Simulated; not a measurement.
# YZnPO: one candidate structure, part 2 of 3

Where does YZnPO go from the start given, structure listed in a database for this formula (R-3m, No. 166)?

DFT PBE, scalar-relativistic, plane waves, PAW. Earlier steps stand in the parts before.

**3. Full relaxation**

input.yaml reads:

```yaml
crystal:
  lattice:
    - [1.9537960808, 1.1280246932, 10.163761818]
    - [-1.9537960808, 1.1280246932, 10.163761818]
    - [0.0, -2.2560493864, 10.163761818]
  atoms:
    - { symbol: "Y", position: [0.379817, 0.379817, 0.379817] }
    - { symbol: "Y", position: [0.620183, 0.620183, 0.620183] }
    - { symbol: Zn, position: [0.196223, 0.196223, 0.196223] }
    - { symbol: Zn, position: [0.803777, 0.803777, 0.803777] }
    - { symbol: P, position: [0.888093, 0.888093, 0.888093] }
    - { symbol: P, position: [0.111907, 0.111907, 0.111907] }
    - { symbol: O, position: [0.305282, 0.305282, 0.305282] }
    - { symbol: O, position: [0.694718, 0.694718, 0.694718] }
basis:
  ecutwfc: 420
kpoints:
  mp_grid: { grid: [12, 12, 12] }
hamiltonian:
  xc: pbe
scf:
  occupations: { method: gaussian, width: 0.02 }
output:
  forces: true
  stress: true
  eigenvalues: true
relax:
  adjacent_minimum: "off"
  f_tol: 0.01
  max_steps: 80
  cell: { stress_tol: 0.05 }
```

On the command line:

```sh
> dft run input.yaml --threads 1 --pin off --max-ram 2560MiB --backend cpu --events-out ev --progress --plain --runs-dir out
```

Output:

```text
Warning: RAYON_NUM_THREADS=1 ignored (pool sized by the plan → 1); use --threads N
basis.fft_grid_basis auto: the FFT boxes are laid along the combinations [[1, 0, -1], [0, 1, -1], [0, 0, 1]] of the cell's own vectors, 3.908, 3.908 and 10.411 Å long. The dense box has 27×27×72 points. Along the cell's own vectors, as sized, it would have 72×72×72, 7.11 times as many. Of the 12 symmetry operations that the crystal satisfies within crystal.symmetry.tolerance (time reversal apart; of a slab, those that keep its plane) the dense box along the cell's own vectors carries 12, and the one as laid loses 8 of those. basis.fft_grid_basis: typed keeps the cell's own vectors: state it where this run's energies or levels are differenced outside the engine with another run's, or held beside a run that keeps those vectors.
Engine: dft, x86_64-unknown-linux-gnu
Pseudopotentials: kind: paw
Pseudopotential: Y, paw, valence charge 11, recommended cutoff 420 eV (normal), Y.paw
Pseudopotential: Zn, paw, valence charge 12, recommended cutoff 420 eV (normal), Zn.paw
Pseudopotential: P, paw, valence charge 5, recommended cutoff 420 eV (normal), P.paw
Pseudopotential: O, paw, valence charge 6, recommended cutoff 420 eV (normal), O.paw
Functional definition: PBE
  parameter kappa = 0.804
  parameter beta = 0.06672455060314922
  exchange = pbe_x(kappa = kappa, mu = beta*pi^2/3)
  correlation = pbe_c(beta = beta)
Crystal: 8 atoms, lattice volume = 134.401 Å³
Basis set: ecut = 420 eV, 2661 PW (Γ), FFT grids on a1−a3, a2−a3, a3, exchange–correlation on 54×54×144 points (8 copies of the dense FFT grid, shifted against one another)
Bands: 42, of which v1, the nominal top of the filled ones, is band 34 counted from 1 (33 counted from 0)
Symmetry: 12 space group operations
Space group: R-3m (ITA 166), of the structure as read, at distance tolerance 5.1e-5 Å
k-points: 189 of 1728
Non-local potential: Y, projectors of the file, l = 0: 3, l = 1: 2, l = 2: 2, l = 3: 1
Non-local potential: Zn, projectors of the file, l = 0: 2, l = 1: 2, l = 2: 3, l = 3: 1
Non-local potential: P, projectors of the file, l = 0: 2, l = 1: 2, l = 2: 2
Non-local potential: O, projectors of the file, l = 0: 2, l = 1: 2, l = 2: 1
PAW form: soft (Blöchl's): semilocal exchange-correlation on the pseudo side does not see the compensation charge
PAW one-centre angular grid: Y, 590 points (default); XC on 64 Gauss nodes
PAW one-centre angular grid: Zn, 590 points (default); XC on 64 Gauss nodes
PAW one-centre angular grid: P, 110 points (default); XC on 64 Gauss nodes
PAW one-centre angular grid: O, 110 points (default); XC on 64 Gauss nodes
Initial density: superposition of atomic densities (neutral atoms: chi_scale 0, normalization atom), corrected by the library's trained network
Initial wavefunctions: pseudopotential atomic-orbital guess
Functional: x = pbe(κ = 0.804, μ = 0.2195149727645171), c = pbe(β = 0.06672455060314922)
SCF iter   1: F=—  HF=-16991.778014 eV  |F-HF|=—  |Δ(HF+E_count)|=         —  Δρ=2.19e-3  dr2=2.60e-2  ethr=1.77e-3  ⟨swp⟩=8.6  Hψ=39000  notcnv=0  defer=11
preconditioner: auto → Resta (q_TF=auto, 2.435 Å⁻¹)  ε∞=5.1  [insulator: Δε(μ)=1.274 eV  Ē_g=12.720 eV  σ=0.020 eV  W_gap=1.00  n_scr=36 (ndim 8)  ℏωp=25.6 eV  f_vac=0.013  D(μ)=0.00/eV (n_scr^D=0)  ε∞_Penn≈5.1]
SCF iter   2: F=—  HF=-16991.775104 eV  |F-HF|=—  |Δ(HF+E_count)|=   2.91e-3  Δρ=1.05e-3  dr2=1.43e-3  ethr=3.82e-5  ⟨swp⟩=3.3  Hψ=12669  notcnv=0  defer=443
SCF iter   3: F=—  HF=-16991.775388 eV  |F-HF|=—  |Δ(HF+E_count)|=   2.84e-4  Δρ=5.62e-4  dr2=3.32e-4  ethr=2.10e-6  ⟨swp⟩=2.0  Hψ=11874  notcnv=0  defer=443
SCF iter   4: F=—  HF=-16991.775467 eV  |F-HF|=—  |Δ(HF+E_count)|=   7.94e-5  Δρ=2.49e-4  dr2=5.36e-5  ethr=4.88e-7  ⟨swp⟩=2.0  Hψ=11654  notcnv=0  defer=443
SCF iter   5: F=—  HF=-16991.775355 eV  |F-HF|=—  |Δ(HF+E_count)|=   1.13e-4  Δρ=6.98e-5  dr2=6.40e-6  ethr=7.88e-8  ⟨swp⟩=2.0  Hψ=12025  notcnv=0  defer=443
SCF iter   6: F=—  HF=-16991.775360 eV  |F-HF|=—  |Δ(HF+E_count)|=   5.11e-6  Δρ=4.01e-5  dr2=2.02e-6  ethr=9.41e-9  ⟨swp⟩=2.0  Hψ=12378  notcnv=0  defer=443
SCF iter   7: F=—  HF=-16991.775361 eV  |F-HF|=—  |Δ(HF+E_count)|=   9.82e-7  Δρ=1.22e-5  dr2=3.07e-7  ethr=2.97e-9  ⟨swp⟩=2.0  Hψ=12251  notcnv=0  defer=443
SCF iter   8: F=-16991.775361 eV  HF=-16991.775361 eV  |F-HF|=6.63e-9  |Δ(HF+E_count)|=   2.56e-7  Δρ=2.43e-6  dr2=1.40e-8  ethr=1.47e-10  ⟨swp⟩=11.8  Hψ=36411  notcnv=0
SCF 1 converged in 8 iterations: F = -16991.775361 eV  dr2 = 1.40e-8
relax step   1: F+E_penalty+E_count = -16991.77536086 eV  Δ(F+E_penalty+E_count) = +0.000e0 eV  max|allowed force component| = 1.482e-1 eV/Å  Δτ_max = 0.0000 Å  P = -0.959 GPa  Ω = 134.401 Å³  (8 SCF iters, dr2 threshold 1.00e-7 eV, accepted)
Crystal: 8 atoms, lattice volume = 132.773 Å³
Basis set: ecut = 420 eV, 2643 PW (Γ), FFT grids on a1−a3, a2−a3, a3, exchange–correlation on 54×54×144 points (8 copies of the dense FFT grid, shifted against one another)
Initial density: handed on by an earlier stage of this run
Initial wavefunctions: those handed on with the density
iter 1 solved again at ethr=3.33e-6 eV; its pass at ethr=3.10e-3 eV (dr2=2.26e-3 eV) is discarded
SCF iter   1: F=—  HF=-16991.779718 eV  |F-HF|=—  |Δ(HF+E_count)|=         —  Δρ=1.03e-3  dr2=1.99e-3  ethr=3.33e-6  ⟨swp⟩=2.9  Hψ=40648  notcnv=0
preconditioner: auto → Resta (q_TF=auto, 2.440 Å⁻¹)  ε∞=5.1  [insulator: Δε(μ)=1.324 eV  Ē_g=12.776 eV  σ=0.020 eV  W_gap=1.00  n_scr=36 (ndim 8)  ℏωp=25.8 eV  f_vac=0.011  D(μ)=0.00/eV (n_scr^D=0)  ε∞_Penn≈5.1]
SCF iter   2: F=—  HF=-16991.779344 eV  |F-HF|=—  |Δ(HF+E_count)|=   3.74e-4  Δρ=4.77e-4  dr2=4.46e-4  ethr=2.92e-6  ⟨swp⟩=3.0  Hψ=12772  notcnv=0
SCF iter   3: F=—  HF=-16991.779207 eV  |F-HF|=—  |Δ(HF+E_count)|=   1.37e-4  Δρ=3.54e-4  dr2=1.54e-4  ethr=6.57e-7  ⟨swp⟩=2.0  Hψ=11681  notcnv=0
SCF iter   4: F=—  HF=-16991.779181 eV  |F-HF|=—  |Δ(HF+E_count)|=   2.65e-5  Δρ=1.24e-4  dr2=3.22e-5  ethr=2.27e-7  ⟨swp⟩=2.0  Hψ=12096  notcnv=0
SCF iter   5: F=—  HF=-16991.779186 eV  |F-HF|=—  |Δ(HF+E_count)|=   5.74e-6  Δρ=6.15e-5  dr2=5.06e-6  ethr=4.73e-8  ⟨swp⟩=2.0  Hψ=12024  notcnv=0
SCF iter   6: F=—  HF=-16991.779188 eV  |F-HF|=—  |Δ(HF+E_count)|=   1.61e-6  Δρ=2.47e-5  dr2=1.15e-6  ethr=7.44e-9  ⟨swp⟩=2.0  Hψ=12745  notcnv=0
SCF iter   7: F=-16991.779189 eV  HF=-16991.779189 eV  |F-HF|=1.54e-7  |Δ(HF+E_count)|=   7.90e-7  Δρ=7.44e-6  dr2=9.37e-8  ethr=1.18e-9  ⟨swp⟩=6.1  Hψ=30989  notcnv=0
SCF 2 converged in 7 iterations: F = -16991.779189 eV  dr2 = 9.37e-8
relax step   2: F+E_penalty+E_count = -16991.77918901 eV  Δ(F+E_penalty+E_count) = -3.828e-3 eV  max|allowed force component| = 9.014e-2 eV/Å  Δτ_max = 0.0129 Å  P = +0.423 GPa  Ω = 132.773 Å³  energy of the carried Pulay correction = +2.181e-3 eV  (7 SCF iters, dr2 threshold 8.00e-7 eV, accepted)
Crystal: 8 atoms, lattice volume = 133.382 Å³
Basis set: ecut = 420 eV, 2649 PW (Γ), FFT grids on a1−a3, a2−a3, a3, exchange–correlation on 54×54×144 points (8 copies of the dense FFT grid, shifted against one another)
iter 1 solved again at ethr=4.23e-6 eV; its pass at ethr=3.10e-3 eV (dr2=2.88e-3 eV) is discarded
SCF iter   1: F=—  HF=-16991.781475 eV  |F-HF|=—  |Δ(HF+E_count)|=         —  Δρ=7.90e-4  dr2=2.81e-3  ethr=4.23e-6  ⟨swp⟩=2.9  Hψ=40713  notcnv=0
preconditioner: auto → Resta (q_TF=auto, 2.439 Å⁻¹)  ε∞=5.1  [insulator: Δε(μ)=1.332 eV  Ē_g=12.778 eV  σ=0.020 eV  W_gap=1.00  n_scr=36 (ndim 8)  ℏωp=25.7 eV  f_vac=0.014  D(μ)=0.00/eV (n_scr^D=0)  ε∞_Penn≈5.1]
SCF iter   2: F=—  HF=-16991.781009 eV  |F-HF|=—  |Δ(HF+E_count)|=   4.66e-4  Δρ=3.62e-4  dr2=2.16e-4  ethr=4.13e-6  ⟨swp⟩=2.0  Hψ=8849  notcnv=0
SCF iter   3: F=—  HF=-16991.780854 eV  |F-HF|=—  |Δ(HF+E_count)|=   1.55e-4  Δρ=2.02e-4  dr2=4.39e-5  ethr=3.17e-7  ⟨swp⟩=2.0  Hψ=12128  notcnv=0
SCF iter   4: F=—  HF=-16991.780840 eV  |F-HF|=—  |Δ(HF+E_count)|=   1.48e-5  Δρ=7.78e-5  dr2=7.95e-6  ethr=6.46e-8  ⟨swp⟩=2.0  Hψ=12096  notcnv=0
SCF iter   5: F=—  HF=-16991.780840 eV  |F-HF|=—  |Δ(HF+E_count)|=   7.64e-7  Δρ=2.52e-5  dr2=1.11e-6  ethr=1.17e-8  ⟨swp⟩=2.1  Hψ=12313  notcnv=0
SCF iter   6: F=-16991.780840 eV  HF=-16991.780841 eV  |F-HF|=1.97e-7  |Δ(HF+E_count)|=   2.02e-7  Δρ=1.71e-5  dr2=3.88e-7  ethr=1.18e-9  ⟨swp⟩=6.5  Hψ=33332  notcnv=0
SCF 3 converged in 6 iterations: F = -16991.780840 eV  dr2 = 3.88e-7
relax step   3: F+E_penalty+E_count = -16991.78084045 eV  Δ(F+E_penalty+E_count) = -1.651e-3 eV  max|allowed force component| = 1.861e-2 eV/Å  Δτ_max = 0.0098 Å  P = -0.006 GPa  Ω = 133.382 Å³  energy of the carried Pulay correction = +1.362e-3 eV  (6 SCF iters, dr2 threshold 8.00e-7 eV, accepted)
Crystal: 8 atoms, lattice volume = 133.381 Å³
iter 1 solved again at ethr=1.27e-7 eV; its pass at ethr=3.10e-3 eV (dr2=8.66e-5 eV) is discarded
SCF iter   1: F=—  HF=-16991.781091 eV  |F-HF|=—  |Δ(HF+E_count)|=         —  Δρ=2.13e-4  dr2=8.67e-5  ethr=1.27e-7  ⟨swp⟩=3.0  Hψ=41731  notcnv=0
preconditioner: auto → Resta (q_TF=auto, 2.439 Å⁻¹)  ε∞=5.1  [insulator: Δε(μ)=1.334 eV  Ē_g=12.768 eV  σ=0.020 eV  W_gap=1.00  n_scr=36 (ndim 8)  ℏωp=25.7 eV  f_vac=0.013  D(μ)=0.00/eV (n_scr^D=0)  ε∞_Penn≈5.1]
SCF iter   2: F=—  HF=-16991.780954 eV  |F-HF|=—  |Δ(HF+E_count)|=   1.37e-4  Δρ=1.10e-4  dr2=1.52e-5  ethr=1.27e-7  ⟨swp⟩=2.6  Hψ=11763  notcnv=0
SCF iter   3: F=—  HF=-16991.780952 eV  |F-HF|=—  |Δ(HF+E_count)|=   1.98e-6  Δρ=6.40e-5  dr2=4.60e-6  ethr=2.23e-8  ⟨swp⟩=2.0  Hψ=12073  notcnv=0
SCF iter   4: F=—  HF=-16991.780951 eV  |F-HF|=—  |Δ(HF+E_count)|=   9.79e-7  Δρ=2.05e-5  dr2=7.15e-7  ethr=6.77e-9  ⟨swp⟩=2.0  Hψ=12096  notcnv=0
SCF iter   5: F=—  HF=-16991.780952 eV  |F-HF|=—  |Δ(HF+E_count)|=   8.62e-8  Δρ=1.04e-5  dr2=1.69e-7  ethr=1.05e-9  ⟨swp⟩=2.0  Hψ=12165  notcnv=0
SCF iter   6: F=-16991.780952 eV  HF=-16991.780952 eV  |F-HF|=1.29e-8  |Δ(HF+E_count)|=   8.68e-9  Δρ=4.38e-6  dr2=3.47e-8  ethr=6.34e-11  ⟨swp⟩=6.2  Hψ=31080  notcnv=0
SCF 4 converged in 6 iterations: F = -16991.780952 eV  dr2 = 3.47e-8
relax step   4: F+E_penalty+E_count = -16991.78095153 eV  Δ(F+E_penalty+E_count) = -1.111e-4 eV  max|allowed force component| = 1.586e-2 eV/Å  Δτ_max = 0.0023 Å  P = -0.029 GPa  Ω = 133.381 Å³  energy of the carried Pulay correction = +1.363e-3 eV  (6 SCF iters, dr2 threshold 4.31e-8 eV, accepted)
Crystal: 8 atoms, lattice volume = 133.380 Å³
iter 1 solved again at ethr=5.69e-8 eV; its pass at ethr=3.10e-3 eV (dr2=3.87e-5 eV) is discarded
SCF iter   1: F=—  HF=-16991.781149 eV  |F-HF|=—  |Δ(HF+E_count)|=         —  Δρ=1.12e-4  dr2=4.03e-5  ethr=5.69e-8  ⟨swp⟩=2.9  Hψ=40836  notcnv=0
preconditioner: auto → Resta (q_TF=auto, 2.439 Å⁻¹)  ε∞=5.1  [insulator: Δε(μ)=1.332 eV  Ē_g=12.769 eV  σ=0.020 eV  W_gap=1.00  n_scr=36 (ndim 8)  ℏωp=25.7 eV  f_vac=0.013  D(μ)=0.00/eV (n_scr^D=0)  ε∞_Penn≈5.1]
SCF iter   2: F=—  HF=-16991.781020 eV  |F-HF|=—  |Δ(HF+E_count)|=   1.29e-4  Δρ=4.98e-5  dr2=3.34e-6  ethr=5.69e-8  ⟨swp⟩=2.5  Hψ=11034  notcnv=0
SCF iter   3: F=—  HF=-16991.781018 eV  |F-HF|=—  |Δ(HF+E_count)|=   1.76e-6  Δρ=2.17e-5  dr2=3.98e-7  ethr=4.92e-9  ⟨swp⟩=2.0  Hψ=12096  notcnv=0
SCF iter   4: F=—  HF=-16991.781018 eV  |F-HF|=—  |Δ(HF+E_count)|=   2.40e-8  Δρ=8.68e-6  dr2=7.63e-8  ethr=5.85e-10  ⟨swp⟩=2.0  Hψ=12599  notcnv=0
SCF iter   5: F=-16991.781018 eV  HF=-16991.781018 eV  |F-HF|=8.35e-9  |Δ(HF+E_count)|=   1.23e-8  Δρ=3.38e-6  dr2=1.25e-8  ethr=2.31e-11  ⟨swp⟩=6.1  Hψ=31611  notcnv=0
SCF 5 converged in 5 iterations: F = -16991.781018 eV  dr2 = 1.25e-8
relax step   5: F+E_penalty+E_count = -16991.78101826 eV  Δ(F+E_penalty+E_count) = -6.673e-5 eV  max|allowed force component| = 7.566e-3 eV/Å  Δτ_max = 0.0019 Å  P = -0.015 GPa  Ω = 133.380 Å³  energy of the carried Pulay correction = +1.365e-3 eV  (5 SCF iters, dr2 threshold 1.57e-8 eV, accepted)
Initial wavefunctions: pseudopotential atomic-orbital guess (no wavefunctions were taken with the density)
iter 1 solved again at ethr=9.25e-7 eV; its pass at ethr=3.10e-3 eV (dr2=6.29e-4 eV) is discarded
SCF iter   1: F=—  HF=-16991.779807 eV  |F-HF|=—  |Δ(HF+E_count)|=         —  Δρ=3.66e-5  dr2=3.32e-7  ethr=9.25e-7  ⟨swp⟩=3.3  Hψ=58400  notcnv=0
eigensolver tolerance schedule: the retry pair's looser diagonalisation over-reported the residual by 1891.29 of it (diagonalisation noise at 1.30 of the residual, at the tolerance the schedule requests for it); recorded, not acted on — ethr = c·dr2/N_el stays at c = 1.0e-1
preconditioner: auto → Resta (q_TF=auto, 2.439 Å⁻¹)  ε∞=5.1  [insulator: Δε(μ)=1.333 eV  Ē_g=12.770 eV  σ=0.020 eV  W_gap=1.00  n_scr=36 (ndim 8)  ℏωp=25.7 eV  f_vac=0.013  D(μ)=0.00/eV (n_scr^D=0)  ε∞_Penn≈5.1]
SCF iter   2: F=—  HF=-16991.779685 eV  |F-HF|=—  |Δ(HF+E_count)|=   1.21e-4  Δρ=2.15e-5  dr2=2.23e-7  ethr=4.89e-10  ⟨swp⟩=3.0  Hψ=15573  notcnv=0
SCF iter   3: F=—  HF=-16991.779685 eV  |F-HF|=—  |Δ(HF+E_count)|=   9.97e-8  Δρ=8.32e-6  dr2=1.53e-8  ethr=3.29e-10  ⟨swp⟩=2.0  Hψ=11820  notcnv=0
SCF iter   4: F=—  HF=-16991.779685 eV  |F-HF|=—  |Δ(HF+E_count)|=   2.31e-8  Δρ=1.68e-6  dr2=3.05e-9  ethr=2.26e-11  ⟨swp⟩=2.0  Hψ=13986  notcnv=0
SCF iter   5: F=—  HF=-16991.779685 eV  |F-HF|=—  |Δ(HF+E_count)|=  8.66e-10  Δρ=6.53e-7  dr2=3.61e-10  ethr=4.48e-12  ⟨swp⟩=2.0  Hψ=12522  notcnv=0
SCF iter   6: F=—  HF=-16991.779685 eV  |F-HF|=—  |Δ(HF+E_count)|=  2.87e-10  Δρ=2.85e-7  dr2=8.38e-11  ethr=1.00e-12  ⟨swp⟩=5.8  Hψ=31593  notcnv=0
SCF iter   7: F=-16991.779685 eV  HF=-16991.779685 eV  |F-HF|=1.09e-11  |Δ(HF+E_count)|=  9.82e-11  Δρ=9.09e-8  dr2=9.88e-12  ethr=1.00e-12  ⟨swp⟩=4.0  Hψ=25965  notcnv=0
SCF 6 converged in 7 iterations: F = -16991.779685 eV  dr2 = 9.88e-12
relax step   6: F+E_penalty+E_count = -16991.77968540 eV  Δ(F+E_penalty+E_count) = +1.333e-3 eV  max|allowed force component| = 7.636e-3 eV/Å  Δτ_max = 0.0000 Å  P = -0.030 GPa  Ω = 133.380 Å³  stress off target by 4.02e-2 GPa  SCF on the basis re-selected at this cell (its energy is not comparable with the rows above)  (7 SCF iters)
basis re-selected at this cell: Δ(F+E_penalty+E_count) = +1.333e-3 eV, ΔP = -0.015 GPa vs the last step (what re-selecting the basis moved, of the pressure what is left beyond the Pulay correction that the steps carried, after the strain that the cell walked since its last selection, with what the two solves' SCF thresholds leave and, on support functions, any second-order correction that the steps lacked; it is no measure of the basis error at this ecutwfc). This SCF's stress stands 4.02e-2 GPa from its target on what of the cell is left free (relax.cell.stress_tol is 5.00e-2 GPa) and its largest allowed force component is 7.64e-3 eV/Å (relax.f_tol is 1.00e-2 eV/Å): within both
SCF converged after 7 iterations
Free energy (F): -16991.779685 eV
Harris-Foulkes:  -16991.779685 eV  (|F-HF|=1.09e-11)
Internal energy: -16991.779685 eV  (E = F + TS)
E sigma→0 (E₀):  -16991.779685 eV
Fermi energy:    10.819632 eV
--- Per-component energies (eV) ---
  E_band       = -97.237536
  E_kinetic    = 1366.186243
  E_local      = -5544.048676  (includes V_loc(G=0)·N_el)
  E_nonlocal   = 1486.681303
  E_hartree    = 2196.413604
  E_xc         = -897.444352
  E_vxc        = -819.596732  (∫ρ·V_xc dr)
  E_paw        = -10756.883039  (= ΣΔE_a)
  E_vpaw       = -979.290995  (= ΣTr[D̂ρ^β])
  E_aug_tail   = 0.004152  (compensation charges beyond the density's cutoff)
  E_ewald      = -4842.688922
  E_smearing   = -0.000000  (= −TS)
  E_closure    = -0.000000  (closes the sum)
  Σ components = -16991.779685   (vs F -16991.779685, Δ=0.00e0)
--- Forces (eV/Å), atoms counted from 1 ---
  atom   1  Y     -0.00000000    -0.00000000    -0.00763564
  atom   2  Y      0.00000000     0.00000000     0.00763564
  atom   3  Zn     0.00000000     0.00000000     0.00206577
  atom   4  Zn    -0.00000000    -0.00000000    -0.00206577
  atom   5  P     -0.00000000    -0.00000000     0.00499733
  atom   6  P      0.00000000     0.00000000    -0.00499733
  atom   7  O     -0.00000000    -0.00000000    -0.00376915
  atom   8  O      0.00000000     0.00000000     0.00376915
  max |Σ_I F_I| component: 8.67e-19 eV/Å
--- Stress (GPa, compression-positive) ---
       -0.040153       0.000000      -0.000000
        0.000000      -0.040153       0.000000
       -0.000000       0.000000      -0.008880
  P = ⅓ Tr σ = -0.0297 GPa (-0.297 kbar)
--- Band table (eV; the first three rows and the last of 189) ---
  k-point 0: bands = ["-32.4778", "-32.4343", "-13.0089", "-12.4233", "-12.4233", "-12.4002", "-12.3529", "-12.3529", "-8.0005", "-7.9477", "-1.7555", "-0.8594", "2.6081", "2.6081", "2.7114", "2.7114", "2.7858", "2.9581", "2.9581", "3.1251", "3.2519", "3.2519", "4.7744", "5.2066", "5.2066", "5.7048", "5.7900", "5.7900", "6.6083", "9.1710", "9.4863", "9.4863", "10.0936", "10.0936", "11.4862", "11.8163", "12.7513", "12.7513", "12.8385", "13.2329", "13.2329", "14.2593"]
  k-point 1: bands = ["-32.4757", "-32.4335", "-13.0110", "-12.4913", "-12.4293", "-12.3777", "-12.3730", "-12.3562", "-7.9608", "-7.9110", "-1.6969", "-0.8181", "2.6014", "2.6203", "2.6970", "2.7237", "2.7985", "2.9541", "2.9781", "3.1270", "3.2253", "3.2516", "4.8099", "5.1866", "5.2282", "5.5349", "5.8586", "5.9988", "6.6261", "8.8278", "9.1942", "9.2945", "9.6086", "9.9720", "11.6540", "12.1577", "12.7779", "12.9038", "13.1669", "13.3987", "13.4942", "14.1433"]
  k-point 2: bands = ["-32.4700", "-32.4316", "-13.0213", "-12.6155", "-12.4453", "-12.4280", "-12.3662", "-12.3654", "-7.8575", "-7.8152", "-1.5261", "-0.7003", "2.5872", "2.6551", "2.6785", "2.7559", "2.8246", "2.9451", "3.0298", "3.1245", "3.1660", "3.2503", "4.9085", "5.1306", "5.2903", "5.4238", "6.0470", "6.2312", "6.5999", "7.8129", "8.6250", "8.8707", "9.1132", "9.6689", "12.0176", "12.3678", "12.7643", "13.2427", "13.4909", "13.6284", "13.8985", "14.1293"]
  k-point 188: bands = ["-32.4778", "-32.4343", "-13.0088", "-12.4233", "-12.4233", "-12.4004", "-12.3529", "-12.3529", "-8.0005", "-7.9470", "-1.7903", "-0.8107", "2.6074", "2.6074", "2.7118", "2.7118", "2.8191", "2.9583", "2.9583", "3.1218", "3.2522", "3.2522", "4.7398", "5.2082", "5.2082", "5.3248", "5.7867", "5.7867", "7.3139", "8.6625", "9.4644", "9.4644", "10.1528", "10.1528", "11.6632", "12.1764", "12.7501", "12.7501", "13.0164", "13.0164", "13.1135", "13.3717"]
--- Relaxed structure (5 steps of the walk, 5 accepted, 1 SCFs on fresh bases) ---
  F+E_penalty+E_count = -16991.77968540 eV   max|allowed force component| = 7.636e-3 eV/Å   (the final SCF, on the basis selected at the relaxed cell)
  cell:  # Å, volume = 133.3799 Å³
    - [1.948477066973769, 1.1249537591271195, 10.141663349871784]
    - [-1.948477066973769, 1.1249537591271195, 10.141663349871784]
    - [-1.8417967185767394e-18, -2.249907518254237, 10.141663349871784]
  atoms:
    - { symbol: Y, position: [0.3796225126332678, 0.3796225126332678, 0.3796225126332678] }
    - { symbol: Y, position: [0.6203774873667324, 0.6203774873667324, 0.6203774873667324] }
    - { symbol: Zn, position: [0.19630863082557332, 0.19630863082557332, 0.19630863082557332] }
    - { symbol: Zn, position: [0.8036913691744265, 0.8036913691744265, 0.8036913691744265] }
    - { symbol: P, position: [0.8881758441012615, 0.8881758441012615, 0.8881758441012616] }
    - { symbol: P, position: [0.1118241558987384, 0.1118241558987384, 0.1118241558987384] }
    - { symbol: O, position: [0.3054243663144779, 0.3054243663144779, 0.30542436631447795] }
    - { symbol: O, position: [0.6945756336855221, 0.6945756336855221, 0.6945756336855222] }
```

Wall time 1.9 min (1 thread of AMD EPYC 9R45 (Zen 5), shared host); peak memory 1 GiB.

The steps of the relaxation:

| step | E - E(step 1) (eV/cell) | largest force component (eV/Å) | pressure (GPa) | volume (Å³) |
| --- | --- | --- | --- | --- |
| 1 | 0.0000 | 0.1482 | -0.96 | 134.40 |
| 2 | -0.0038 | 0.0901 | 0.42 | 132.77 |
| 3 | -0.0055 | 0.0186 | -0.01 | 133.38 |
| 4 | -0.0056 | 0.0159 | -0.03 | 133.38 |
| 5 | -0.0057 | 0.0076 | -0.01 | 133.38 |
| 6 | -0.0043 | 0.0076 | -0.03 | 133.38 |

Step 1 is the start. Step 6 repeats the geometry before it on a plane-wave basis chosen anew for that cell, so its energy need not be comparable with the rows above.

Lengths and angles in the start's conventional setting:

|  | before | after | change |
| --- | --- | --- | --- |
| a (Å) | 3.908 | 3.897 | -0.3 % |
| b (Å) | 3.908 | 3.897 | -0.3 % |
| c (Å) | 30.491 | 30.425 | -0.2 % |
| volume (Å³/atom) | 16.80 | 16.67 | -0.8 % |
| shortest distance (Å) | 2.273 | 2.257 | -0.7 % |
| space group (0.01 Å) | R-3m | R-3m | same |

Forces and stress were held to the start's 12 operations: a distortion of lower symmetry was not tested.

(Continued in part 3 of 3.)
